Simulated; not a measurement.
Here is a calculation.

input.yaml

```yaml
crystal:
  lattice:
    - [4.19, 0.0, 0.0]
    - [-2.095, 3.6286464419, 0.0]
    - [0.0, 0.0, 5.086]
  atoms:
    - { symbol: Sn, position: [0.6666666667, 0.3333333333, 0.75] }
    - { symbol: Sn, position: [0.3333333333, 0.6666666667, 0.25] }
    - { symbol: Cu, position: [0.0, 0.0, 0.5] }
    - { symbol: Cu, position: [0.0, 0.0, 0.0] }
hamiltonian:
  xc: pbesol
  pseudopotentials: { kind: paw_fr }
magnetization:
  noncollinear: true
  spin_orbit: true
kpoints:
  mp_grid: { grid: [7, 7, 5] }
  band_path:
    path:
      - [[0.0, 0.0, 0.0], [0.5, 0.0, 0.0], [0.3333333333, 0.3333333333, 0.0], [0.0, 0.0, 0.0], [0.0, 0.0, 0.5], [0.5, 0.0, 0.5], [0.3333333333, 0.3333333333, 0.5], [0.0, 0.0, 0.5]]
      - [[0.5, 0.0, 0.5], [0.5, 0.0, 0.0]]
      - [[0.3333333333, 0.3333333333, 0.0], [0.3333333333, 0.3333333333, 0.5]]
    npoints: 14
scf:
  occupations: { method: fermi_dirac, width: 0.05 }
  n_extra_bands: 10
output:
  forces: true
  stress: true
  eigenvalues: true
  fatbands: false
```

Potentials or basis: built-in PAW.

Run with:

```bash
$ dft run input.yaml --threads 2 --pin off --max-ram 5632MiB --backend cpu --events-out ev --progress --plain --runs-dir out
```

**Question.** Estimate the band gap on the k mesh.

**Answer.** None (metal or under the smearing width).

**Question.** Predict the pressure.

**Answer.** -4.5 GPa.

Stress tensor (GPa, compression positive):
```
-4.67  0.00  0.00
 0.00 -4.67  0.00
 0.00  0.00 -4.03
```

Caveat: the PAW data sets come from PBE, with cores solved anew for the run's functional, which leaves a small shift of forces and pressure.

Timing: a run of the PBEsol band structure with spin-orbit coupling behind this (4 atoms in its input) took 49 s of wall time on 2 threads of Intel Xeon Platinum 8375C (Ice Lake), with a peak memory of 1 GiB. The host was shared, and the program was a development build.
